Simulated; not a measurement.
# TiSi: single points about a listed cell, part 2 of 2

A set of self-consistent runs on TiSi under random distortions, further strains and shifts, swapped elements, other functionals, to map its energy surface near the listed cell.

DFT PBE, scalar-relativistic, plane waves, PAW. Earlier steps stand in the parts before.

**6. A change within the space group**

What differs from the listed cell: strain xx, yy, zz, yz, xz, xy = -1.2, -0.4, +8.2, +0.0, +0.0, +0.0 %; atoms moved by 0.06 Å root mean square, at most 0.06 Å.

The input, input.yaml:

```yaml
crystal:
  lattice:
    - [3.7530576961, 0.0, 0.0]
    - [0.0, 1.8001386899, 2.3152179693]
    - [0.0, -1.8001386899, 2.3152179693]
  atoms:
    - { symbol: Ti, position: [0.0, 0.0308139077, 0.0308139077] }
    - { symbol: Si, position: [0.5, 0.5706860923, 0.5706860923] }
basis:
  ecutwfc: 420
kpoints:
  mp_grid: { grid: [12, 16, 16] }
hamiltonian:
  xc: pbe
scf:
  occupations: { method: gaussian, width: 0.1 }
output:
  forces: true
  stress: true
  eigenvalues: true
  write_density: true
  write_potential: true
  elf: true
  volumetric_format: npy
```

The run is started by

```console
$ dft run input.yaml --threads 1 --pin off --max-ram 1331MiB --backend cpu --events-out ev --progress --plain --runs-dir out
```

Log:

```text
Warning: RAYON_NUM_THREADS=1 ignored (pool sized by the plan → 1); use --threads N
Engine: dft, x86_64-unknown-linux-gnu
Pseudopotentials: kind: paw
Pseudopotential: Ti, paw, valence charge 12, recommended cutoff 420 eV (normal), Ti.paw
Pseudopotential: Si, paw, valence charge 4, recommended cutoff 420 eV (normal), Si.paw
Functional definition: PBE
  parameter kappa = 0.804
  parameter beta = 0.06672455060314922
  exchange = pbe_x(kappa = kappa, mu = beta*pi^2/3)
  correlation = pbe_c(beta = beta)
Crystal: 2 atoms, lattice volume = 31.283 Å³
Basis set: ecut = 420 eV, 597 PW (Γ), exchange–correlation on 54×40×40 points (8 copies of the dense FFT grid, shifted against one another)
Bands: 12, of which v1, the nominal top of the filled ones, is band 8 counted from 1 (7 counted from 0)
Symmetry: 4 space group operations
Space group: Amm2 (ITA 38), of the structure as read, at distance tolerance 3.2e-5 Å
k-points: 511 of 3072 (time reversal used)
Non-local potential: Ti, projectors of the file, l = 0: 3, l = 1: 2, l = 2: 3, l = 3: 1
Non-local potential: Si, projectors of the file, l = 0: 2, l = 1: 2, l = 2: 2
PAW form: soft (Blöchl's): semilocal exchange-correlation on the pseudo side does not see the compensation charge
PAW one-centre angular grid: Ti, 590 points (default); XC on 64 Gauss nodes
PAW one-centre angular grid: Si, 110 points (default); XC on 64 Gauss nodes
Initial density: superposition of atomic densities (neutral atoms: chi_scale 0, normalization atom), corrected by the library's trained network
Initial wavefunctions: pseudopotential atomic-orbital guess
Functional: x = pbe(κ = 0.804, μ = 0.2195149727645171), c = pbe(β = 0.06672455060314922)
SCF iter   1: F=—  HF=-3136.464511 eV  |F-HF|=—  |Δ(HF+E_count)|=         —  Δρ=5.04e-3  dr2=9.08e-3  ethr=1.77e-3  ⟨swp⟩=5.0  Hψ=32816  notcnv=0
preconditioner: auto → none  [metal: Δε(μ)=0.001 eV  Ē_g=5.868 eV  σ=0.100 eV  W_gap=0.01  n_scr=6 (ndim 8)  ℏωp=18.8 eV  f_vac=0.000  D(μ)=1.32/eV (n_scr^D=8)  sad-step TF]
SCF iter   2: F=—  HF=-3136.463380 eV  |F-HF|=—  |Δ(HF+E_count)|=   1.13e-3  Δρ=3.17e-3  dr2=4.26e-3  ethr=5.68e-5  ⟨swp⟩=1.0  Hψ=10220  notcnv=0
SCF iter   3: F=—  HF=-3136.462705 eV  |F-HF|=—  |Δ(HF+E_count)|=   6.75e-4  Δρ=3.37e-4  dr2=4.35e-5  ethr=2.66e-5  ⟨swp⟩=2.1  Hψ=7444  notcnv=0
SCF iter   4: F=—  HF=-3136.462706 eV  |F-HF|=—  |Δ(HF+E_count)|=   9.35e-7  Δρ=8.53e-5  dr2=2.08e-6  ethr=2.72e-7  ⟨swp⟩=2.0  Hψ=8156  notcnv=0
iter 5 did not close the SCF: its close was put off for the readings that it lacked (scf_convergence_deferred on its scf_iter line)
SCF iter   5: F=-3136.462706 eV  HF=-3136.462706 eV  |F-HF|=2.99e-8  |Δ(HF+E_count)|=   1.12e-7  Δρ=2.22e-5  dr2=9.38e-8  ethr=1.30e-8  ⟨swp⟩=2.0  Hψ=8286  notcnv=0
SCF iter   6: F=-3136.462706 eV  HF=-3136.462706 eV  |F-HF|=1.06e-9  |Δ(HF+E_count)|=   1.33e-8  Δρ=4.13e-6  dr2=2.32e-9  ethr=5.86e-10  ⟨swp⟩=5.1  Hψ=34460  notcnv=0
SCF 1 converged in 6 iterations: F = -3136.462706 eV  dr2 = 2.32e-9
SCF converged after 6 iterations
Free energy (F): -3136.462706 eV
Harris-Foulkes:  -3136.462706 eV  (|F-HF|=1.06e-9)
Internal energy: -3136.456053 eV  (E = F + TS)
E sigma→0 (E₀):  -3136.459379 eV
Entropy (-TS):   -0.006653 eV (-3.327 meV/atom)
Fermi energy:    12.121192 eV
--- Per-component energies (eV) ---
  E_band       = -145.857373
  E_kinetic    = 313.757029
  E_local      = -985.516319  (includes V_loc(G=0)·N_el)
  E_nonlocal   = 33.755131
  E_hartree    = 417.847520
  E_xc         = -153.717175
  E_vxc        = -170.137724  (∫ρ·V_xc dr)
  E_paw        = -1560.317268  (= ΣΔE_a)
  E_vpaw       = -173.410026  (= ΣTr[D̂ρ^β])
  E_aug_tail   = 0.000139  (compensation charges beyond the density's cutoff)
  E_ewald      = -1202.265110
  E_smearing   = -0.006653  (= −TS)
  E_closure    = -0.000000  (closes the sum)
  Σ components = -3136.462706   (vs F -3136.462706, Δ=0.00e0)
--- Forces (eV/Å), atoms counted from 1 ---
  atom   1  Ti     0.00000000     0.00000000     0.07462327
  atom   2  Si     0.00000000     0.00000000    -0.07462231
  max |Σ_I F_I| component: 9.57e-7 eV/Å
--- Stress (GPa, compression-positive) ---
       -2.894851       0.000000       0.000000
        0.000000      -2.802139       0.000000
        0.000000       0.000000      -8.163109
  P = ⅓ Tr σ = -4.6200 GPa (-46.200 kbar)
--- Band table (eV; the first three rows and the last of 511) ---
  k-point 0: bands = ["-44.5586", "-20.9253", "-20.6500", "-20.5769", "1.1297", "10.2198", "11.2561", "11.4781", "13.5833", "14.2864", "14.4593", "16.7641"]
  k-point 1: bands = ["-44.5571", "-20.9237", "-20.6567", "-20.5836", "1.2031", "10.2690", "11.1665", "11.4554", "13.7004", "14.2244", "14.4721", "16.4321"]
  k-point 2: bands = ["-44.5528", "-20.9189", "-20.6826", "-20.5959", "1.4218", "10.3955", "10.9470", "11.3413", "13.9616", "14.0901", "14.5546", "15.6053"]
  k-point 510: bands = ["-44.4823", "-20.9584", "-20.8775", "-20.8511", "7.4097", "8.4684", "8.6983", "9.5258", "13.9340", "14.2490", "15.6029", "15.6816"]
```

It took 15 s on 1 thread of an x86-64 CPU, shared host; peak memory 0.61 GiB.

Axes a, b and c in the maps are those of this run's conventional cell (a, b, c = 3.753, 3.600, 4.630 Å).

Density in a lattice plane of the grid's cell (edges 3.75 and 4.63 Å, at 0.000 of the third edge), which holds Ti and Si.

Values in e/Å³, 12 rows by 10 columns:
```
4.81 2.61 0.46 0.18 0.17 0.17 0.17 0.18 0.46 2.61
0.52 0.35 0.21 0.20 0.22 0.23 0.22 0.20 0.21 0.35
0.19 0.20 0.24 0.30 0.34 0.33 0.34 0.30 0.24 0.20
0.17 0.20 0.30 0.42 0.33 0.21 0.33 0.42 0.30 0.20
0.16 0.20 0.33 0.44 0.21 0.07 0.21 0.44 0.33 0.20
0.15 0.19 0.30 0.42 0.27 0.14 0.27 0.42 0.30 0.19
0.15 0.17 0.23 0.32 0.34 0.31 0.34 0.32 0.23 0.17
0.16 0.16 0.18 0.20 0.23 0.23 0.23 0.20 0.18 0.16
0.32 0.24 0.16 0.14 0.15 0.15 0.15 0.14 0.16 0.24
3.04 1.56 0.32 0.15 0.14 0.14 0.14 0.15 0.32 1.56
9.34 6.33 1.12 0.21 0.16 0.16 0.16 0.21 1.12 6.33
9.98 7.22 1.35 0.23 0.17 0.17 0.17 0.23 1.35 7.22
```
Columns run along the first of these edges and rows up along the second, over one cell in 10 and 12 even steps from the bottom left corner. Atoms in the plane (fractional): Ti at (0.00, 0.03), Si at (0.50, 0.57).

ELF in the same plane.

Values, 12 rows by 10 columns:
```
0.62 0.55 0.15 0.10 0.29 0.36 0.29 0.10 0.15 0.55
0.22 0.12 0.10 0.30 0.43 0.45 0.43 0.30 0.10 0.12
0.19 0.26 0.52 0.68 0.61 0.52 0.61 0.68 0.52 0.26
0.37 0.52 0.77 0.79 0.45 0.25 0.45 0.79 0.77 0.52
0.35 0.54 0.80 0.76 0.35 0.56 0.35 0.76 0.80 0.54
0.33 0.50 0.77 0.77 0.38 0.28 0.38 0.77 0.77 0.50
0.37 0.47 0.66 0.73 0.57 0.41 0.57 0.73 0.66 0.47
0.23 0.28 0.41 0.50 0.47 0.44 0.47 0.50 0.41 0.28
0.13 0.08 0.09 0.19 0.25 0.25 0.25 0.19 0.09 0.08
0.62 0.46 0.09 0.08 0.22 0.27 0.22 0.08 0.09 0.46
0.18 0.55 0.41 0.09 0.28 0.38 0.28 0.09 0.41 0.55
0.03 0.50 0.47 0.09 0.29 0.40 0.29 0.09 0.47 0.50
```
Columns run along the first of these edges and rows up along the second, over one cell in 10 and 12 even steps from the bottom left corner. Atoms in the plane (fractional): Ti at (0.00, 0.03), Si at (0.50, 0.57).

Both are smooth fields of the valence electrons: close to the nuclei they are not physical.

Maxima of ELF outside the ion cores: 0.83 beside Si, off the lines to its neighbours, 0.9 Å from Si.

**7. Substitution of an element, cell strained: Ti → Hf, first probe**

The change: Hf takes all sites of Ti, and lengths are scaled by 1.033 as a first guess of the size; strain xx, yy, zz, yz, xz, xy = +0.7, +0.7, +0.7, +0.0, +0.0, +0.0 %.

The input, input.yaml:

```yaml
crystal:
  lattice:
    - [3.9535311786, 0.0, 0.0]
    - [0.0, 1.880212901, 2.2265381398]
    - [0.0, -1.880212901, 2.2265381398]
  atoms:
    - { symbol: Hf, position: [0.0, 0.044836, 0.044836] }
    - { symbol: Si, position: [0.5, 0.556664, 0.556664] }
basis:
  ecutwfc: 420
kpoints:
  mp_grid: { grid: [4, 6, 6] }
hamiltonian:
  xc: pbe
scf:
  occupations: { method: gaussian, width: 0.1 }
output:
  forces: true
  stress: true
  eigenvalues: true
```

The run is started by

```console
$ dft run input.yaml --threads 1 --pin off --max-ram 1331MiB --backend cpu --events-out ev --progress --plain --runs-dir out
```

Log, shortened:

```text
[...]
SCF converged after 6 iterations
Free energy (F): -16357.971758 eV
[...]
E sigma→0 (E₀):  -16357.970224 eV
Entropy (-TS):   -0.003069 eV (-1.534 meV/atom)
Fermi energy:    18.166642 eV
[...]
--- Forces (eV/Å), atoms counted from 1 ---
  atom   1  Hf     0.00000000     0.00000000     0.04745040
  atom   2  Si    -0.00000000     0.00000000    -0.04745939
[...]
--- Stress (GPa, compression-positive) ---
        0.945115       0.000000       0.000000
        0.000000       9.906559       0.000000
        0.000000       0.000000      11.573177
  P = ⅓ Tr σ = 7.4750 GPa (74.750 kbar)
--- Band table (eV; the first three rows and the last of 39) ---
  k-point 0: bands = ["-43.3864", "-12.2847", "-11.7121", "-11.5492", "6.4907", "6.6383", "6.6581", "6.6654", "6.6781", "6.6881", "6.7153", "6.7675", "15.0423", "16.7349", "16.7622", "21.3165", "22.4591", "22.6942", "23.1182"]
[...]
```

Run time: 1.4 s. Hardware: 1 thread of an x86-64 CPU, shared host; peak memory 0.42 GiB.

**8. Substitution of an element, cell strained: Ti → Hf**

input.yaml: that of step 7 with these lines changed.

```diff
@@ -11,3 +11,3 @@
 kpoints:
-  mp_grid: { grid: [4, 6, 6] }
+  mp_grid: { grid: [10, 14, 14] }
 hamiltonian:
```

The run is started by

```console
$ dft run input.yaml --threads 1 --pin off --max-ram 1331MiB --backend cpu --events-out ev --progress --plain --runs-dir out
```

Log, shortened:

```text
Warning: RAYON_NUM_THREADS=1 ignored (pool sized by the plan → 1); use --threads N
[...]
[... 1 set-up line as earlier in the session ...]
Pseudopotential: Hf, paw, valence charge 26, recommended cutoff 420 eV (normal), Hf.paw
[... 2 set-up lines as earlier in the session ...]
[...]
Crystal: 2 atoms, lattice volume = 33.102 Å³
Basis set: ecut = 420 eV, 629 PW (Γ), exchange–correlation on 54×40×40 points (8 copies of the dense FFT grid, shifted against one another)
Bands: 19, of which v1, the nominal top of the filled ones, is band 15 counted from 1 (14 counted from 0)
[... 2 set-up lines as earlier in the session ...]
k-points: 342 of 1960 (time reversal used)
[...]
SCF iter   1: F=—  HF=-16357.994533 eV  |F-HF|=—  |Δ(HF+E_count)|=         —  Δρ=3.05e-3  dr2=2.24e-3  ethr=1.77e-3  ⟨swp⟩=5.1  Hψ=28402  notcnv=0
[...]
SCF iter   6: F=-16357.994467 eV  HF=-16357.994467 eV  |F-HF|=6.56e-9  |Δ(HF+E_count)|=   4.68e-7  Δρ=1.05e-5  dr2=1.76e-8  ethr=3.33e-10  ⟨swp⟩=4.0  Hψ=27711  notcnv=0
[...]
SCF converged after 6 iterations
Free energy (F): -16357.994467 eV
[...]
E sigma→0 (E₀):  -16357.993039 eV
Entropy (-TS):   -0.002858 eV (-1.429 meV/atom)
Fermi energy:    18.200608 eV
[...]
--- Forces (eV/Å), atoms counted from 1 ---
  atom   1  Hf     0.00000000     0.00000000     0.04234397
  atom   2  Si    -0.00000000     0.00000000    -0.04234961
[...]
--- Stress (GPa, compression-positive) ---
        2.311040       0.000000       0.000000
        0.000000       9.879331       0.000000
        0.000000       0.000000       9.355824
  P = ⅓ Tr σ = 7.1821 GPa (71.821 kbar)
--- Band table (eV; the first three rows and the last of 342) ---
  k-point 0: bands = ["-43.4157", "-12.3020", "-11.7435", "-11.5840", "6.5028", "6.6099", "6.6303", "6.6361", "6.6503", "6.6612", "6.6866", "6.7364", "15.0249", "16.7355", "16.7402", "21.3069", "22.4774", "22.6788", "23.1273"]
[...]
```

Run time: 9.9 s. Hardware: 1 thread of an x86-64 CPU, shared host; peak memory 0.61 GiB.

**9. All points side by side**

The summary covers parts 1 to 2.

```
step                                                case  energy (meV/atom)  pressure (GPa)  largest force (eV/Å)  gap on the mesh (eV)
   2                    functional and cell changed: LDA                n/a           -12.0                  0.02                  0.00
   4                      a distortion of lower symmetry               +0.0           -11.4                  0.78                  0.00
   5              random moves and strain, cell strained               -9.8           -12.7                  0.60                  0.00
   6                     a change within the space group             -94.5*            -4.6                  0.07                  0.00
   8  substitution of an element, cell strained: Ti → Hf                n/a             7.2                  0.04                  0.00
```

Energies are counted from step 4, with the smearing taken to zero; a star marks another k mesh, which can shift energies by itself, so starred rows don't rank against the others. Other atoms or functionals have another zero of energy (n/a). A gap of 0.00 means none on the mesh at this level.

In words: Among the distorted cells of the listed formula and level the largest force, 0.78 eV/Å, comes in step 4, shared by 2 atoms. The distorted cells of the listed formula and level show no gap on the mesh. Spin-orbit coupling is left out for Hf.
